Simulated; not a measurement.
**GeH2 (triplet): PBE, BLYP, r2SCAN, B97M-V, PBE0, B3LYP over vertical spin and charge gaps, def2-QZVPP**

How well do these functionals follow the top wave-function level for GeH2 (triplet) over vertical spin and charge gaps?

Computed with an electronic-structure code, Gaussian basis. Level: def2-QZVPP, all electrons in the functionals.

Plan: PBE, BLYP, r2SCAN, B97M-V, PBE0, B3LYP, at charge 0, triplet; charge 0, singlet; charge 0, quintet; charge 1, doublet; charge 1, quartet.

10 further runs of the same task are left out: 10 set aside as unsound or not needed. Runs told in other sessions of the task aren't counted.

## Step 1: The geometry

The geometry is a PBE0/def2-TZVP stationary point (not a proven minimum). No spin-orbit coupling is included. The filled d shell of Ge may be among the frozen orbitals whatever the setting's name suggests.

3 atoms, charge 0, spin multiplicity 3.

Atoms are counted from 1 here; the program's logs count them from 0.

Bond lengths: Ge1–H2 1.541 Å, Ge1–H3 1.541 Å. Angles: H2–Ge1–H3 120.0°.

No dispersion term is added; B97M-V holds VV10 nonlocal correlation. B3LYP takes the VWN-RPA correlation.

The geometry shown and the zero of energy belong to the point charge 0, triplet. The yardstick, RCCSD(T), and other wave-function levels (R restricted, U unrestricted, valence and pair active spaces) come from earlier runs.

## Step 2: PBE, charge 0, triplet

Input file in.yaml:

```yaml
crystal:
  periodic: [false, false, false]
  atoms:
    - {symbol: Ge, position_ang: [0.000000, -0.020787, 0.000000]}
    - {symbol: H, position_ang: [0.000000, 0.749032, -1.334401]}
    - {symbol: H, position_ang: [0.000000, 0.749032, 1.334401]}
basis:
  gaussian: {orbitals: "def2-QZVPP.json"}
magnetization: {spin_polarized: true, initial_magnetization: 2}
hamiltonian: {xc: {name: PBE}}
output: {orbitals: {seedname: orbitals}}
```

Started as:

```console
$ dft run in.yaml --threads 1 --pin off --events-out ev --progress --plain --max-ram 2393MiB
```

The log of the run, cut to the lines that bear on the results:

```text
Functional definition: PBE
  name "PBE"
  cite "Perdew, Burke & Ernzerhof, Phys. Rev. Lett. 77, 3865 (1996) doi:10.1103/PhysRevLett.77.3865"
  parent pbe
[...]
633 factors; their error is unknown
[...]
mean field -56540.72393077 eV, -2077.8332797766 hartree, gradient 8.4e-6 eV, S^2 2.001997; 0 other end points of the search recorded, 0 dependent functions left out
reference -56540.72396922 eV, -2077.8332811895 hartree; 18, 16 occupied and 131, 133 virtual orbitals, 633 factors
Total energy: -56540.72396922 eV, -2077.8332811895 hartree
```

Run time: 2.8 s. Hardware: 1 thread of Arm Neoverse V1, shared host.

From the report: ⟨S²⟩ of the determinant 2.002 (pure triplet: 2.00).

## Step 3: PBE, charge 0, singlet

in.yaml: that of step 2 with these lines changed.

```diff
@@ -8,3 +8,3 @@
   gaussian: {orbitals: "def2-QZVPP.json"}
-magnetization: {spin_polarized: true, initial_magnetization: 2}
+magnetization: {spin_polarized: true, initial_magnetization: 0}
 hamiltonian: {xc: {name: PBE}}
```

Launched as before.

The log of the run, cut to the lines that bear on the results:

```text
Functional definition: PBE
  name "PBE"
  cite "Perdew, Burke & Ernzerhof, Phys. Rev. Lett. 77, 3865 (1996) doi:10.1103/PhysRevLett.77.3865"
  parent pbe
[...]
633 factors; their error is unknown
[...]
mean field -56541.20831763 eV, -2077.8510806654 hartree, gradient 7.8e-6 eV, S^2 0.202723; 7 other end points of the search recorded, 0 dependent functions left out
reference -56541.20835391 eV, -2077.8510819988 hartree; 17, 17 occupied and 132, 132 virtual orbitals, 633 factors
Total energy: -56541.20835391 eV, -2077.8510819988 hartree
```

It took 10 s on 1 thread of Arm Neoverse V1, shared host.

From the report: ⟨S²⟩ of the determinant 0.203 (pure singlet: 0.00).

From charge 0, triplet: -11.2 kcal/mol.

## Step 4: PBE, charge 0, quintet

in.yaml: that of step 3 with these lines changed.

```diff
@@ -8,3 +8,3 @@
   gaussian: {orbitals: "def2-QZVPP.json"}
-magnetization: {spin_polarized: true, initial_magnetization: 0}
+magnetization: {spin_polarized: true, initial_magnetization: 4}
 hamiltonian: {xc: {name: PBE}}
```

Launched as before.

The log of the run, cut to the lines that bear on the results:

```text
Functional definition: PBE
  name "PBE"
  cite "Perdew, Burke & Ernzerhof, Phys. Rev. Lett. 77, 3865 (1996) doi:10.1103/PhysRevLett.77.3865"
  parent pbe
[...]
633 factors; their error is unknown
[...]
mean field -56533.45825442 eV, -2077.5662710955 hartree, gradient 3.2e-6 eV, S^2 6.002055; 3 other end points of the search recorded, 0 dependent functions left out
reference -56533.45829285 eV, -2077.5662725080 hartree; 19, 15 occupied and 130, 134 virtual orbitals, 633 factors
Total energy: -56533.45829285 eV, -2077.5662725080 hartree
```

It took 5.5 s on 1 thread of Arm Neoverse V1, shared host.

From the report: ⟨S²⟩ of the determinant 6.002 (pure quintet: 6.00).

From charge 0, triplet: +167.6 kcal/mol.

## Step 5: PBE, charge 1, doublet

in.yaml: that of step 4 with these lines changed.

```diff
@@ -8,3 +8,4 @@
   gaussian: {orbitals: "def2-QZVPP.json"}
-magnetization: {spin_polarized: true, initial_magnetization: 4}
+total_charge: 1
+magnetization: {spin_polarized: true, initial_magnetization: 1}
 hamiltonian: {xc: {name: PBE}}
```

Same command.

The log of the run, cut to the lines that bear on the results:

```text
Functional definition: PBE
  name "PBE"
  cite "Perdew, Burke & Ernzerhof, Phys. Rev. Lett. 77, 3865 (1996) doi:10.1103/PhysRevLett.77.3865"
  parent pbe
[...]
633 factors; their error is unknown
[...]
mean field -56532.74462764 eV, -2077.5400457954 hartree, gradient 2.4e-5 eV, S^2 0.751591; 0 other end points of the search recorded, 0 dependent functions left out
reference -56532.74466809 eV, -2077.5400472817 hartree; 17, 16 occupied and 132, 133 virtual orbitals, 633 factors
Total energy: -56532.74466809 eV, -2077.5400472817 hartree
```

It took 2.5 s on 1 thread of Arm Neoverse V1, shared host.

From the report: ⟨S²⟩ of the determinant 0.752 (pure doublet: 0.75).

From charge 0, triplet: +184.0 kcal/mol.

## Step 6: PBE, charge 1, quartet

in.yaml: that of step 5 with these lines changed.

```diff
@@ -9,3 +9,3 @@
 total_charge: 1
-magnetization: {spin_polarized: true, initial_magnetization: 1}
+magnetization: {spin_polarized: true, initial_magnetization: 3}
 hamiltonian: {xc: {name: PBE}}
```

Same command.

The log of the run, cut to the lines that bear on the results:

```text
Functional definition: PBE
  name "PBE"
  cite "Perdew, Burke & Ernzerhof, Phys. Rev. Lett. 77, 3865 (1996) doi:10.1103/PhysRevLett.77.3865"
  parent pbe
[...]
633 factors; their error is unknown
[...]
mean field -56528.42571919 eV, -2077.3813288370 hartree, gradient 4.4e-5 eV, S^2 3.754875; 0 other end points of the search recorded, 0 dependent functions left out
reference -56528.42576272 eV, -2077.3813304367 hartree; 18, 15 occupied and 131, 134 virtual orbitals, 633 factors
Total energy: -56528.42576272 eV, -2077.3813304367 hartree
```

It took 2.6 s on 1 thread of Arm Neoverse V1, shared host.

From the report: ⟨S²⟩ of the determinant 3.755 (pure quartet: 3.75).

From charge 0, triplet: +283.6 kcal/mol.

## Step 7: BLYP, charge 0, triplet

in.yaml: that of step 6 with these lines changed.

```diff
@@ -8,5 +8,3 @@
   gaussian: {orbitals: "def2-QZVPP.json"}
-total_charge: 1
-magnetization: {spin_polarized: true, initial_magnetization: 3}
-hamiltonian: {xc: {name: PBE}}
-output: {orbitals: {seedname: orbitals}}
+magnetization: {spin_polarized: true, initial_magnetization: 2}
+hamiltonian: {xc: {name: BLYP}}
```

Same command.

The log of the run, cut to the lines that bear on the results:

```text
Functional definition: BLYP
  name "BLYP"
  cite "Becke, Phys. Rev. A 38, 3098 (1988) doi:10.1103/PhysRevA.38.3098"
  cite "Lee, Yang & Parr, Phys. Rev. B 37, 785 (1988) doi:10.1103/PhysRevB.37.785"
[...]
633 factors; their error is unknown
[...]
mean field -56550.91869341 eV, -2078.2079303932 hartree, gradient 9.9e-6 eV, S^2 2.001282; 0 other end points of the search recorded, 0 dependent functions left out
reference -56550.91896296 eV, -2078.2079402991 hartree; 18, 16 occupied and 131, 133 virtual orbitals, 633 factors
Total energy: -56550.91896296 eV, -2078.2079402991 hartree
```

Wall time 2.6 s (1 thread of Arm Neoverse V1, shared host).

From the report: ⟨S²⟩ of the determinant 2.001 (pure triplet: 2.00).

## Step 8: BLYP, charge 0, singlet

in.yaml: that of step 7 with these lines changed.

```diff
@@ -8,3 +8,3 @@
   gaussian: {orbitals: "def2-QZVPP.json"}
-magnetization: {spin_polarized: true, initial_magnetization: 2}
+magnetization: {spin_polarized: true, initial_magnetization: 0}
 hamiltonian: {xc: {name: BLYP}}
```

Same command.

The log of the run, cut to the lines that bear on the results:

```text
Functional definition: BLYP
  name "BLYP"
  cite "Becke, Phys. Rev. A 38, 3098 (1988) doi:10.1103/PhysRevA.38.3098"
  cite "Lee, Yang & Parr, Phys. Rev. B 37, 785 (1988) doi:10.1103/PhysRevB.37.785"
[...]
633 factors; their error is unknown
[...]
mean field -56551.59510766 eV, -2078.2327881587 hartree, gradient 5.4e-6 eV, S^2 0.032516; 7 other end points of the search recorded, 0 dependent functions left out
reference -56551.59537633 eV, -2078.2327980319 hartree; 17, 17 occupied and 132, 132 virtual orbitals, 633 factors
Total energy: -56551.59537633 eV, -2078.2327980319 hartree
```

Wall time 13 s (1 thread of Arm Neoverse V1, shared host).

From the report: ⟨S²⟩ of the determinant 0.033 (pure singlet: 0.00).

From charge 0, triplet: -15.6 kcal/mol.

## Step 9: BLYP, charge 0, quintet

in.yaml: that of step 8 with these lines changed.

```diff
@@ -8,3 +8,3 @@
   gaussian: {orbitals: "def2-QZVPP.json"}
-magnetization: {spin_polarized: true, initial_magnetization: 0}
+magnetization: {spin_polarized: true, initial_magnetization: 4}
 hamiltonian: {xc: {name: BLYP}}
```

The command is unchanged.

The log of the run, cut to the lines that bear on the results:

```text
Functional definition: BLYP
  name "BLYP"
  cite "Becke, Phys. Rev. A 38, 3098 (1988) doi:10.1103/PhysRevA.38.3098"
  cite "Lee, Yang & Parr, Phys. Rev. B 37, 785 (1988) doi:10.1103/PhysRevB.37.785"
[...]
633 factors; their error is unknown
[...]
mean field -56543.49232993 eV, -2077.9350165693 hartree, gradient 4.3e-6 eV, S^2 6.002088; 3 other end points of the search recorded, 0 dependent functions left out
reference -56543.49259129 eV, -2077.9350261742 hartree; 19, 15 occupied and 130, 134 virtual orbitals, 633 factors
Total energy: -56543.49259129 eV, -2077.9350261742 hartree
```

Run time: 5.5 s. Hardware: 1 thread of Arm Neoverse V1, shared host.

From the report: ⟨S²⟩ of the determinant 6.002 (pure quintet: 6.00).

From charge 0, triplet: +171.3 kcal/mol.

## Step 10: BLYP, charge 1, doublet

in.yaml: that of step 9 with these lines changed.

```diff
@@ -8,3 +8,4 @@
   gaussian: {orbitals: "def2-QZVPP.json"}
-magnetization: {spin_polarized: true, initial_magnetization: 4}
+total_charge: 1
+magnetization: {spin_polarized: true, initial_magnetization: 1}
 hamiltonian: {xc: {name: BLYP}}
```

Launched as before.

The log of the run, cut to the lines that bear on the results:

```text
Functional definition: BLYP
  name "BLYP"
  cite "Becke, Phys. Rev. A 38, 3098 (1988) doi:10.1103/PhysRevA.38.3098"
  cite "Lee, Yang & Parr, Phys. Rev. B 37, 785 (1988) doi:10.1103/PhysRevB.37.785"
[...]
633 factors; their error is unknown
[...]
mean field -56543.15122592 eV, -2077.9224812282 hartree, gradient 1.6e-5 eV, S^2 0.751665; 0 other end points of the search recorded, 0 dependent functions left out
reference -56543.15149339 eV, -2077.9224910575 hartree; 17, 16 occupied and 132, 133 virtual orbitals, 633 factors
Total energy: -56543.15149339 eV, -2077.9224910575 hartree
```

It took 2.7 s on 1 thread of Arm Neoverse V1, shared host.

From the report: ⟨S²⟩ of the determinant 0.752 (pure doublet: 0.75).

From charge 0, triplet: +179.1 kcal/mol.

## Step 11: BLYP, charge 1, quartet

in.yaml: that of step 10 with these lines changed.

```diff
@@ -9,3 +9,3 @@
 total_charge: 1
-magnetization: {spin_polarized: true, initial_magnetization: 1}
+magnetization: {spin_polarized: true, initial_magnetization: 3}
 hamiltonian: {xc: {name: BLYP}}
```

The command is unchanged.

The log of the run, cut to the lines that bear on the results:

```text
Functional definition: BLYP
  name "BLYP"
  cite "Becke, Phys. Rev. A 38, 3098 (1988) doi:10.1103/PhysRevA.38.3098"
  cite "Lee, Yang & Parr, Phys. Rev. B 37, 785 (1988) doi:10.1103/PhysRevB.37.785"
[...]
633 factors; their error is unknown
[...]
mean field -56538.67425958 eV, -2077.7579557497 hartree, gradient 1.9e-5 eV, S^2 3.754523; 0 other end points of the search recorded, 0 dependent functions left out
reference -56538.67452008 eV, -2077.7579653230 hartree; 18, 15 occupied and 131, 134 virtual orbitals, 633 factors
Total energy: -56538.67452008 eV, -2077.7579653230 hartree
```

Run time: 2.6 s. Hardware: 1 thread of Arm Neoverse V1, shared host.

From the report: ⟨S²⟩ of the determinant 3.755 (pure quartet: 3.75).

From charge 0, triplet: +282.4 kcal/mol.

## Step 12: r2SCAN, charge 0, triplet

in.yaml: that of step 11 with these lines changed.

```diff
@@ -8,4 +8,3 @@
   gaussian: {orbitals: "def2-QZVPP.json"}
-total_charge: 1
-magnetization: {spin_polarized: true, initial_magnetization: 3}
-hamiltonian: {xc: {name: BLYP}}
+magnetization: {spin_polarized: true, initial_magnetization: 2}
+hamiltonian: {xc: {name: r2SCAN}}
```

Launched as before.

The log of the run, cut to the lines that bear on the results:

```text
Functional definition: r2SCAN
  name "r2SCAN"
  cite "Furness, Kaplan, Ning, Perdew & Sun, J. Phys. Chem. Lett. 11, 8208 (2020) doi:10.1021/acs.jpclett.0c02405"
  cite "Furness, Kaplan, Ning, Perdew & Sun, J. Phys. Chem. Lett. 11, 9248 (2020) doi:10.1021/acs.jpclett.0c03077"
  parent r2scan
[...]
633 factors; their error is unknown
[...]
mean field -56549.16360678 eV, -2078.1434321492 hartree, gradient 2.1e-5 eV, S^2 2.004312; 0 other end points of the search recorded, 0 dependent functions left out
reference -56549.16362193 eV, -2078.1434327062 hartree; 18, 16 occupied and 131, 133 virtual orbitals, 633 factors
Total energy: -56549.16362193 eV, -2078.1434327062 hartree
```

It took 5.5 s on 1 thread of Arm Neoverse V1, shared host.

From the report: ⟨S²⟩ of the determinant 2.004 (pure triplet: 2.00).

## Step 13: r2SCAN, charge 0, singlet

in.yaml: that of step 12 with these lines changed.

```diff
@@ -8,3 +8,3 @@
   gaussian: {orbitals: "def2-QZVPP.json"}
-magnetization: {spin_polarized: true, initial_magnetization: 2}
+magnetization: {spin_polarized: true, initial_magnetization: 0}
 hamiltonian: {xc: {name: r2SCAN}}
```

Same command.

The log of the run, cut to the lines that bear on the results:

```text
Functional definition: r2SCAN
  name "r2SCAN"
  cite "Furness, Kaplan, Ning, Perdew & Sun, J. Phys. Chem. Lett. 11, 8208 (2020) doi:10.1021/acs.jpclett.0c02405"
  cite "Furness, Kaplan, Ning, Perdew & Sun, J. Phys. Chem. Lett. 11, 9248 (2020) doi:10.1021/acs.jpclett.0c03077"
  parent r2scan
[...]
633 factors; their error is unknown
[...]
mean field -56549.50337785 eV, -2078.1559185057 hartree, gradient 1.4e-5 eV, S^2 0.471356; 6 other end points of the search recorded, 0 dependent functions left out
reference -56549.50339287 eV, -2078.1559190579 hartree; 17, 17 occupied and 132, 132 virtual orbitals, 633 factors
Total energy: -56549.50339287 eV, -2078.1559190579 hartree
```

It took 23 s on 1 thread of Arm Neoverse V1, shared host; peak memory 0.25 GiB.

From the report: ⟨S²⟩ of the determinant 0.471 (pure singlet: 0.00).

From charge 0, triplet: -7.8 kcal/mol.

## Step 14: r2SCAN, charge 0, quintet

in.yaml: that of step 13 with these lines changed.

```diff
@@ -8,3 +8,3 @@
   gaussian: {orbitals: "def2-QZVPP.json"}
-magnetization: {spin_polarized: true, initial_magnetization: 0}
+magnetization: {spin_polarized: true, initial_magnetization: 4}
 hamiltonian: {xc: {name: r2SCAN}}
```

The command is unchanged.

The log of the run, cut to the lines that bear on the results:

```text
Functional definition: r2SCAN
  name "r2SCAN"
  cite "Furness, Kaplan, Ning, Perdew & Sun, J. Phys. Chem. Lett. 11, 8208 (2020) doi:10.1021/acs.jpclett.0c02405"
  cite "Furness, Kaplan, Ning, Perdew & Sun, J. Phys. Chem. Lett. 11, 9248 (2020) doi:10.1021/acs.jpclett.0c03077"
  parent r2scan
[...]
633 factors; their error is unknown
[...]
mean field -56541.78016225 eV, -2077.8720955675 hartree, gradient 1.8e-5 eV, S^2 6.003527; 4 other end points of the search recorded, 0 dependent functions left out
reference -56541.78017656 eV, -2077.8720960936 hartree; 19, 15 occupied and 130, 134 virtual orbitals, 633 factors
Total energy: -56541.78017656 eV, -2077.8720960936 hartree
```

Run time: 13 s. Hardware: 1 thread of Arm Neoverse V1, shared host.

From the report: ⟨S²⟩ of the determinant 6.004 (pure quintet: 6.00).

From charge 0, triplet: +170.3 kcal/mol.

## Step 15: r2SCAN, charge 1, doublet

in.yaml: that of step 14 with these lines changed.

```diff
@@ -8,3 +8,4 @@
   gaussian: {orbitals: "def2-QZVPP.json"}
-magnetization: {spin_polarized: true, initial_magnetization: 4}
+total_charge: 1
+magnetization: {spin_polarized: true, initial_magnetization: 1}
 hamiltonian: {xc: {name: r2SCAN}}
```

The command is unchanged.

The log of the run, cut to the lines that bear on the results:

```text
Functional definition: r2SCAN
  name "r2SCAN"
  cite "Furness, Kaplan, Ning, Perdew & Sun, J. Phys. Chem. Lett. 11, 8208 (2020) doi:10.1021/acs.jpclett.0c02405"
  cite "Furness, Kaplan, Ning, Perdew & Sun, J. Phys. Chem. Lett. 11, 9248 (2020) doi:10.1021/acs.jpclett.0c03077"
  parent r2scan
[...]
633 factors; their error is unknown
[...]
mean field -56541.00057517 eV, -2077.8434462709 hartree, gradient 1.6e-5 eV, S^2 0.753857; 0 other end points of the search recorded, 0 dependent functions left out
reference -56541.00059015 eV, -2077.8434468211 hartree; 17, 16 occupied and 132, 133 virtual orbitals, 633 factors
Total energy: -56541.00059015 eV, -2077.8434468211 hartree
```

Run time: 6 s. Hardware: 1 thread of Arm Neoverse V1, shared host.

From the report: ⟨S²⟩ of the determinant 0.754 (pure doublet: 0.75).

From charge 0, triplet: +188.2 kcal/mol.

## Step 16: r2SCAN, charge 1, quartet

in.yaml: that of step 15 with these lines changed.

```diff
@@ -9,3 +9,3 @@
 total_charge: 1
-magnetization: {spin_polarized: true, initial_magnetization: 1}
+magnetization: {spin_polarized: true, initial_magnetization: 3}
 hamiltonian: {xc: {name: r2SCAN}}
```

Launched as before.

The log of the run, cut to the lines that bear on the results:

```text
Functional definition: r2SCAN
  name "r2SCAN"
  cite "Furness, Kaplan, Ning, Perdew & Sun, J. Phys. Chem. Lett. 11, 8208 (2020) doi:10.1021/acs.jpclett.0c02405"
  cite "Furness, Kaplan, Ning, Perdew & Sun, J. Phys. Chem. Lett. 11, 9248 (2020) doi:10.1021/acs.jpclett.0c03077"
  parent r2scan
[...]
633 factors; their error is unknown
[...]
mean field -56536.80023362 eV, -2077.6890865659 hartree, gradient 4.5e-5 eV, S^2 3.760257; 0 other end points of the search recorded, 0 dependent functions left out
reference -56536.80024978 eV, -2077.6890871597 hartree; 18, 15 occupied and 131, 134 virtual orbitals, 633 factors
Total energy: -56536.80024978 eV, -2077.6890871597 hartree
```

It took 5.5 s on 1 thread of Arm Neoverse V1, shared host.

From the report: ⟨S²⟩ of the determinant 3.760 (pure quartet: 3.75).

From charge 0, triplet: +285.1 kcal/mol.

## Step 17: B97M-V, charge 0, triplet

in.yaml: that of step 16 with these lines changed.

```diff
@@ -8,4 +8,3 @@
   gaussian: {orbitals: "def2-QZVPP.json"}
-total_charge: 1
-magnetization: {spin_polarized: true, initial_magnetization: 3}
-hamiltonian: {xc: {name: r2SCAN}}
+magnetization: {spin_polarized: true, initial_magnetization: 2}
+hamiltonian: {xc: {name: B97M-V}}
```

Same command.

The log of the run, cut to the lines that bear on the results:

```text
Functional definition: B97M-V
  name "B97M-V"
  cite "Mardirossian & Head-Gordon, J. Chem. Phys. 142, 074111 (2015) doi:10.1063/1.4907719"
  cite "Becke, J. Chem. Phys. 107, 8554 (1997) doi:10.1063/1.475007"
  cite "Vydrov & Van Voorhis, J. Chem. Phys. 133, 244103 (2010) doi:10.1063/1.3521275"
  # Of w^i u^j: cxij and so on, Table III.
[...]
  gx(w, u) = cx00 + cx01*u + cx02*u^2 + (cx10 + cx11*u)*w
[...]
  gos(w, u) = cos00 + cos01*u + cos03*u^3 + cos10*w + cos32*w^3*u^2
[...]
      + integral(e_c_pw_mod_opposite_spin*gos(b97_w_opposite, b97_u_opposite)) + vv10(b, c)
633 factors; their error is unknown
[...]
mean field -56538.63362812 eV, -2077.7564625710 hartree, gradient 1.7e-5 eV, S^2 2.002157; 0 other end points of the search recorded, 0 dependent functions left out
reference -56538.63368257 eV, -2077.7564645721 hartree; 18, 16 occupied and 131, 133 virtual orbitals, 633 factors
Total energy: -56538.63368257 eV, -2077.7564645721 hartree
```

It took 11 s on 1 thread of Arm Neoverse V1, shared host.

From the report: ⟨S²⟩ of the determinant 2.002 (pure triplet: 2.00).

## Step 18: B97M-V, charge 0, singlet

in.yaml: that of step 17 with these lines changed.

```diff
@@ -8,3 +8,3 @@
   gaussian: {orbitals: "def2-QZVPP.json"}
-magnetization: {spin_polarized: true, initial_magnetization: 2}
+magnetization: {spin_polarized: true, initial_magnetization: 0}
 hamiltonian: {xc: {name: B97M-V}}
```

Same command.

The log of the run, cut to the lines that bear on the results:

```text
Functional definition: B97M-V
  name "B97M-V"
  cite "Mardirossian & Head-Gordon, J. Chem. Phys. 142, 074111 (2015) doi:10.1063/1.4907719"
  cite "Becke, J. Chem. Phys. 107, 8554 (1997) doi:10.1063/1.475007"
  cite "Vydrov & Van Voorhis, J. Chem. Phys. 133, 244103 (2010) doi:10.1063/1.3521275"
  # Of w^i u^j: cxij and so on, Table III.
[...]
  gx(w, u) = cx00 + cx01*u + cx02*u^2 + (cx10 + cx11*u)*w
[...]
  gos(w, u) = cos00 + cos01*u + cos03*u^3 + cos10*w + cos32*w^3*u^2
[...]
      + integral(e_c_pw_mod_opposite_spin*gos(b97_w_opposite, b97_u_opposite)) + vv10(b, c)
633 factors; their error is unknown
[...]
mean field -56539.26466077 eV, -2077.7796525934 hartree, gradient 2.0e-6 eV, S^2 0.135405; 7 other end points of the search recorded, 0 dependent functions left out
reference -56539.26471225 eV, -2077.7796544853 hartree; 17, 17 occupied and 132, 132 virtual orbitals, 633 factors
Total energy: -56539.26471225 eV, -2077.7796544853 hartree
```

It took 48 s on 1 thread of Arm Neoverse V1, shared host; peak memory 0.32 GiB.

From the report: ⟨S²⟩ of the determinant 0.135 (pure singlet: 0.00).

From charge 0, triplet: -14.6 kcal/mol.

[end of part 1 of 2]
